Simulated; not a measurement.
# WGe (quintet): B3LYP, wB97M-V, B2PLYP over vertical spin and charge gaps, def2-QZVPP

Aim: run WGe (quintet) with these functionals over vertical spin and charge gaps, and hold them against the top wave-function level at the same points.

Computed with an electronic-structure code, Gaussian basis. Level: def2-QZVPP, all electrons in the functionals, frozen cores in the correlation of double hybrids and RPA.

Plan: B3LYP, wB97M-V, B2PLYP, at charge 0, quintet; charge 0, triplet; charge 0, septet; charge 1, quartet; charge 1, sextet.

10 further runs of the same task are left out: 1 that didn't finish, 9 set aside as unsound or not needed.

### Step 1. The system

The geometry is a PBE0/def2-TZVP stationary point (not a proven minimum). No spin-orbit coupling is included. Elements past krypton take def2 core potentials. The filled d shell of Ge may be among the frozen orbitals whatever the setting's name suggests; the logs give the count.

2 atoms, charge 0, spin multiplicity 5.

Atoms are counted from 1 here; the program's logs count them from 0.

Bond lengths: W1–Ge2 2.413 Å.

As a file:

```
W     0.0000    0.0000    0.0000
Ge    0.0000    0.0000    2.4130
```

No dispersion term is added; wB97M-V holds VV10 nonlocal correlation. B3LYP takes the VWN-RPA correlation.

The geometry shown and the zero of energy belong to the point charge 0, quintet. The yardstick, RCCSD(T), and other wave-function levels (R restricted, U unrestricted, valence and pair active spaces) come from earlier runs.

### Step 2. B3LYP, charge 0, quintet

Contents of in.yaml:

```yaml
crystal:
  periodic: [false, false, false]
  atoms:
    - {symbol: W, position_ang: [0.000000, 0.000000, 0.000000]}
    - {symbol: Ge, position_ang: [0.000000, 0.000000, 2.413000]}
basis:
  gaussian: {orbitals: "def2-QZVPP.json"}
magnetization: {spin_polarized: true, initial_magnetization: 4}
hamiltonian: {xc: {name: B3LYP}}
```

Run with:

```sh
> dft run in.yaml --threads 2 --pin off --events-out ev --progress --plain --max-ram 24576MiB --backend cuda --devices 0, --max-vram 18GiB
```

Log:

```text
Functional definition: B3LYP
  name "B3LYP"
  cite "Stephens, Devlin, Chabalowski & Frisch, J. Phys. Chem. 98, 11623 (1994) doi:10.1021/j100096a001"
  cite "Becke, Phys. Rev. A 38, 3098 (1988) doi:10.1103/PhysRevA.38.3098"
  cite "Lee, Yang & Parr, Phys. Rev. B 37, 785 (1988) doi:10.1103/PhysRevB.37.785"
  cite "Vosko, Wilk & Nusair, Can. J. Phys. 58, 1200 (1980) doi:10.1139/p80-159"
  parameter a0 = 0.2
  parameter ax = 0.72
  parameter ac = 0.81
  exchange = (1 - a0 - ax)*slater_x + ax*b88_x + a0*exact_x
  correlation = (1 - ac)*vwn_rpa_c + ac*lyp_c
1004 factors; their error is unknown
mean field evaluation 1: about -58340.2467 eV, gradient 2.3e1 eV
mean field evaluation 2: about -58326.1249 eV, gradient 5.1e1 eV
mean field evaluation 4: about -58342.7137 eV, gradient 4.0e0 eV
mean field evaluation 8: about -58342.9038 eV, gradient 2.8e-1 eV
mean field evaluation 16: about -58343.0316 eV, gradient 2.1e-3 eV
mean field evaluation 32: about -58343.0283 eV, gradient 2.6e-1 eV
mean field -58343.03155802 eV, -2144.0668634302 hartree, gradient 1.9e-5 eV, S^2 6.278491; 6 other end points of the search recorded, 0 dependent functions left out
reference -58343.03173528 eV, -2144.0668699444 hartree; 25, 21 occupied and 145, 149 virtual orbitals, 1004 factors
Total energy: -58343.03173528 eV, -2144.0668699444 hartree
```

Wall time 7.5 s (1 × H100 (card shared with other runs) with 2 threads of AMD EPYC 7R13, shared host); peak host memory 0.81 GiB.

From the report: ⟨S²⟩ of the determinant 6.278 (pure quintet: 6.00).

### Step 3. B3LYP, charge 0, triplet

in.yaml: that of step 2 with these lines changed.

```diff
@@ -7,3 +7,3 @@
   gaussian: {orbitals: "def2-QZVPP.json"}
-magnetization: {spin_polarized: true, initial_magnetization: 4}
+magnetization: {spin_polarized: true, initial_magnetization: 2}
 hamiltonian: {xc: {name: B3LYP}}
```

Same command.

Log, shortened:

```text
Functional definition: B3LYP
  name "B3LYP"
  cite "Stephens, Devlin, Chabalowski & Frisch, J. Phys. Chem. 98, 11623 (1994) doi:10.1021/j100096a001"
  cite "Becke, Phys. Rev. A 38, 3098 (1988) doi:10.1103/PhysRevA.38.3098"
  cite "Lee, Yang & Parr, Phys. Rev. B 37, 785 (1988) doi:10.1103/PhysRevB.37.785"
  cite "Vosko, Wilk & Nusair, Can. J. Phys. 58, 1200 (1980) doi:10.1139/p80-159"
[...]
1004 factors; their error is unknown
[...]
mean field -58342.70341318 eV, -2144.0548043297 hartree, gradient 9.3e-6 eV, S^2 2.633257; 15 other end points of the search recorded, 0 dependent functions left out
reference -58342.70358712 eV, -2144.0548107218 hartree; 24, 22 occupied and 146, 148 virtual orbitals, 1004 factors
Total energy: -58342.70358712 eV, -2144.0548107218 hartree
```

Run time: 18 s. Hardware: 1 × H100 (card shared with other runs) with 2 threads of AMD EPYC 7R13, shared host; peak host memory 0.85 GiB.

From the report: ⟨S²⟩ of the determinant 2.633 (pure triplet: 2.00). The determinant is far from a pure spin state, so its energy mixes those of several spin states (harmless only where they are near-degenerate, as at dissociation).

From charge 0, quintet: +31.7 kJ/mol.

### Step 4. B3LYP, charge 0, septet

in.yaml: that of step 3 with these lines changed.

```diff
@@ -7,3 +7,3 @@
   gaussian: {orbitals: "def2-QZVPP.json"}
-magnetization: {spin_polarized: true, initial_magnetization: 2}
+magnetization: {spin_polarized: true, initial_magnetization: 6}
 hamiltonian: {xc: {name: B3LYP}}
```

Launched as before.

Log, shortened:

```text
Functional definition: B3LYP
  name "B3LYP"
  cite "Stephens, Devlin, Chabalowski & Frisch, J. Phys. Chem. 98, 11623 (1994) doi:10.1021/j100096a001"
  cite "Becke, Phys. Rev. A 38, 3098 (1988) doi:10.1103/PhysRevA.38.3098"
  cite "Lee, Yang & Parr, Phys. Rev. B 37, 785 (1988) doi:10.1103/PhysRevB.37.785"
  cite "Vosko, Wilk & Nusair, Can. J. Phys. 58, 1200 (1980) doi:10.1139/p80-159"
[...]
1004 factors; their error is unknown
[...]
mean field -58342.08259992 eV, -2144.0319898633 hartree, gradient 1.7e-5 eV, S^2 12.012222; 3 other end points of the search recorded, 0 dependent functions left out
reference -58342.08277632 eV, -2144.0319963456 hartree; 26, 20 occupied and 144, 150 virtual orbitals, 1004 factors
Total energy: -58342.08277632 eV, -2144.0319963456 hartree
```

It took 11 s on 1 × H100 (card shared with other runs) with 2 threads of AMD EPYC 7R13, shared host; peak host memory 0.82 GiB.

From the report: ⟨S²⟩ of the determinant 12.012 (pure septet: 12.00).

From charge 0, quintet: +91.6 kJ/mol.

### Step 5. B3LYP, charge 1, quartet

in.yaml: that of step 4 with these lines changed.

```diff
@@ -7,3 +7,4 @@
   gaussian: {orbitals: "def2-QZVPP.json"}
-magnetization: {spin_polarized: true, initial_magnetization: 6}
+total_charge: 1
+magnetization: {spin_polarized: true, initial_magnetization: 3}
 hamiltonian: {xc: {name: B3LYP}}
```

The command is unchanged.

Log, shortened:

```text
Functional definition: B3LYP
  name "B3LYP"
  cite "Stephens, Devlin, Chabalowski & Frisch, J. Phys. Chem. 98, 11623 (1994) doi:10.1021/j100096a001"
  cite "Becke, Phys. Rev. A 38, 3098 (1988) doi:10.1103/PhysRevA.38.3098"
  cite "Lee, Yang & Parr, Phys. Rev. B 37, 785 (1988) doi:10.1103/PhysRevB.37.785"
  cite "Vosko, Wilk & Nusair, Can. J. Phys. 58, 1200 (1980) doi:10.1139/p80-159"
[...]
1004 factors; their error is unknown
[...]
mean field -58335.44312481 eV, -2143.7879936533 hartree, gradient 1.3e-5 eV, S^2 4.260925; 19 other end points of the search recorded, 0 dependent functions left out
reference -58335.44331513 eV, -2143.7880006474 hartree; 24, 21 occupied and 146, 149 virtual orbitals, 1004 factors
Total energy: -58335.44331513 eV, -2143.7880006474 hartree
```

Wall time 20 s (1 × H100 (card shared with other runs) with 2 threads of AMD EPYC 7R13, shared host); peak host memory 0.85 GiB.

From the report: ⟨S²⟩ of the determinant 4.261 (pure quartet: 3.75). The determinant is far from a pure spin state, so its energy mixes those of several spin states (harmless only where they are near-degenerate, as at dissociation).

From charge 0, quintet: +732.2 kJ/mol.

### Step 6. B3LYP, charge 1, sextet

in.yaml: that of step 5 with these lines changed.

```diff
@@ -8,3 +8,3 @@
 total_charge: 1
-magnetization: {spin_polarized: true, initial_magnetization: 3}
+magnetization: {spin_polarized: true, initial_magnetization: 5}
 hamiltonian: {xc: {name: B3LYP}}
```

Same command.

Log, shortened:

```text
Functional definition: B3LYP
  name "B3LYP"
  cite "Stephens, Devlin, Chabalowski & Frisch, J. Phys. Chem. 98, 11623 (1994) doi:10.1021/j100096a001"
  cite "Becke, Phys. Rev. A 38, 3098 (1988) doi:10.1103/PhysRevA.38.3098"
  cite "Lee, Yang & Parr, Phys. Rev. B 37, 785 (1988) doi:10.1103/PhysRevB.37.785"
  cite "Vosko, Wilk & Nusair, Can. J. Phys. 58, 1200 (1980) doi:10.1139/p80-159"
[...]
1004 factors; their error is unknown
[...]
mean field -58335.91979540 eV, -2143.8055109742 hartree, gradient 9.5e-6 eV, S^2 8.761526; 3 other end points of the search recorded, 0 dependent functions left out
reference -58335.91998768 eV, -2143.8055180404 hartree; 25, 20 occupied and 145, 150 virtual orbitals, 1004 factors
Total energy: -58335.91998768 eV, -2143.8055180404 hartree
```

It took 5.5 s on 1 × H100 (card shared with other runs) with 2 threads of AMD EPYC 7R13, shared host; peak host memory 0.82 GiB.

From the report: ⟨S²⟩ of the determinant 8.762 (pure sextet: 8.75).

From charge 0, quintet: +686.2 kJ/mol.

### Step 7. wB97M-V, charge 0, quintet

Contents of in.yaml:

```yaml
crystal:
  periodic: [false, false, false]
  atoms:
    - {symbol: W, position_ang: [0.000000, 0.000000, 0.000000]}
    - {symbol: Ge, position_ang: [0.000000, 0.000000, 2.413000]}
basis:
  gaussian: {orbitals: "def2-QZVPP.json"}
magnetization: {spin_polarized: true, initial_magnetization: 4}
hamiltonian: {xc: {name: wB97M-V}}
output: {orbitals: {seedname: orbitals}}
```

Same command.

Log, shortened:

```text
Functional definition: wB97M-V
  name "wB97M-V"
  cite "Mardirossian & Head-Gordon, J. Chem. Phys. 144, 214110 (2016) doi:10.1063/1.4952647"
  cite "Becke, J. Chem. Phys. 107, 8554 (1997) doi:10.1063/1.475007"
  cite "Vydrov & Van Voorhis, J. Chem. Phys. 133, 244103 (2010) doi:10.1063/1.3521275"
  # Of w^i u^j: cxij and so on, Table III.
[...]
  gx(w, u) = 1 - cx + cx01*u + cx10*w
  gss(w, u) = css00 + css04*u^4 + css10*w + css20*w^2 + css43*w^4*u^3
  gos(w, u) = cos00 + cos10*w + (cos20 + cos21*u)*w^2 + (cos60 + cos61*u)*w^6
[...]
      + integral(e_c_pw_mod_opposite_spin*gos(b97_w_opposite, b97_u_opposite)) + vv10(b, c)
970 factors; their error is unknown
170 factors; integrals over basis functions are off by at most 3.9e-4 eV
[...]
mean field -58335.20619922 eV, -2143.7792867986 hartree, gradient 2.6e-5 eV, S^2 6.495645; 5 other end points of the search recorded, 0 dependent functions left out
reference -58335.20623635 eV, -2143.7792881627 hartree; 25, 21 occupied and 145, 149 virtual orbitals, 970 factors
Total energy: -58335.20623635 eV, -2143.7792881627 hartree
```

Wall time 16 s (1 × H100 (card shared with other runs) with 2 threads of AMD EPYC 7R13, shared host); peak host memory 0.98 GiB.

From the report: ⟨S²⟩ of the determinant 6.496 (pure quintet: 6.00).

### Step 8. wB97M-V, charge 0, triplet

in.yaml: that of step 7 with these lines changed.

```diff
@@ -7,3 +7,3 @@
   gaussian: {orbitals: "def2-QZVPP.json"}
-magnetization: {spin_polarized: true, initial_magnetization: 4}
+magnetization: {spin_polarized: true, initial_magnetization: 2}
 hamiltonian: {xc: {name: wB97M-V}}
```

The command is unchanged.

Log, shortened:

```text
Functional definition: wB97M-V
  name "wB97M-V"
  cite "Mardirossian & Head-Gordon, J. Chem. Phys. 144, 214110 (2016) doi:10.1063/1.4952647"
  cite "Becke, J. Chem. Phys. 107, 8554 (1997) doi:10.1063/1.475007"
  cite "Vydrov & Van Voorhis, J. Chem. Phys. 133, 244103 (2010) doi:10.1063/1.3521275"
  # Of w^i u^j: cxij and so on, Table III.
[...]
  gx(w, u) = 1 - cx + cx01*u + cx10*w
  gss(w, u) = css00 + css04*u^4 + css10*w + css20*w^2 + css43*w^4*u^3
  gos(w, u) = cos00 + cos10*w + (cos20 + cos21*u)*w^2 + (cos60 + cos61*u)*w^6
[...]
      + integral(e_c_pw_mod_opposite_spin*gos(b97_w_opposite, b97_u_opposite)) + vv10(b, c)
970 factors; their error is unknown
170 factors; integrals over basis functions are off by at most 3.9e-4 eV
[...]
mean field -58334.66287524 eV, -2143.7593200104 hartree, gradient 7.2e-6 eV, S^2 2.839203; 7 other end points of the search recorded, 0 dependent functions left out
reference -58334.66291146 eV, -2143.7593213413 hartree; 24, 22 occupied and 146, 148 virtual orbitals, 970 factors
Total energy: -58334.66291146 eV, -2143.7593213413 hartree
```

Wall time 25 s (1 × H100 (card shared with other runs) with 2 threads of AMD EPYC 7R13, shared host); peak host memory 0.98 GiB.

From the report: ⟨S²⟩ of the determinant 2.839 (pure triplet: 2.00). The determinant is far from a pure spin state, so its energy mixes those of several spin states (harmless only where they are near-degenerate, as at dissociation).

From charge 0, quintet: +52.4 kJ/mol.

### Step 9. wB97M-V, charge 0, septet

in.yaml: that of step 8 with these lines changed.

```diff
@@ -7,3 +7,3 @@
   gaussian: {orbitals: "def2-QZVPP.json"}
-magnetization: {spin_polarized: true, initial_magnetization: 2}
+magnetization: {spin_polarized: true, initial_magnetization: 6}
 hamiltonian: {xc: {name: wB97M-V}}
```

The command is unchanged.

Log, shortened:

```text
Functional definition: wB97M-V
  name "wB97M-V"
  cite "Mardirossian & Head-Gordon, J. Chem. Phys. 144, 214110 (2016) doi:10.1063/1.4952647"
  cite "Becke, J. Chem. Phys. 107, 8554 (1997) doi:10.1063/1.475007"
  cite "Vydrov & Van Voorhis, J. Chem. Phys. 133, 244103 (2010) doi:10.1063/1.3521275"
  # Of w^i u^j: cxij and so on, Table III.
[...]
  gx(w, u) = 1 - cx + cx01*u + cx10*w
  gss(w, u) = css00 + css04*u^4 + css10*w + css20*w^2 + css43*w^4*u^3
  gos(w, u) = cos00 + cos10*w + (cos20 + cos21*u)*w^2 + (cos60 + cos61*u)*w^6
[...]
      + integral(e_c_pw_mod_opposite_spin*gos(b97_w_opposite, b97_u_opposite)) + vv10(b, c)
970 factors; their error is unknown
170 factors; integrals over basis functions are off by at most 3.9e-4 eV
[...]
mean field -58334.55196867 eV, -2143.7552442691 hartree, gradient 3.2e-5 eV, S^2 12.012015; 3 other end points of the search recorded, 0 dependent functions left out
reference -58334.55200407 eV, -2143.7552455699 hartree; 26, 20 occupied and 144, 150 virtual orbitals, 970 factors
Total energy: -58334.55200407 eV, -2143.7552455699 hartree
```

Run time: 26 s. Hardware: 1 × H100 (card shared with other runs) with 2 threads of AMD EPYC 7R13, shared host; peak host memory 0.96 GiB.

From the report: ⟨S²⟩ of the determinant 12.012 (pure septet: 12.00).

From charge 0, quintet: +63.1 kJ/mol.

(Continued in part 2 of 2.)
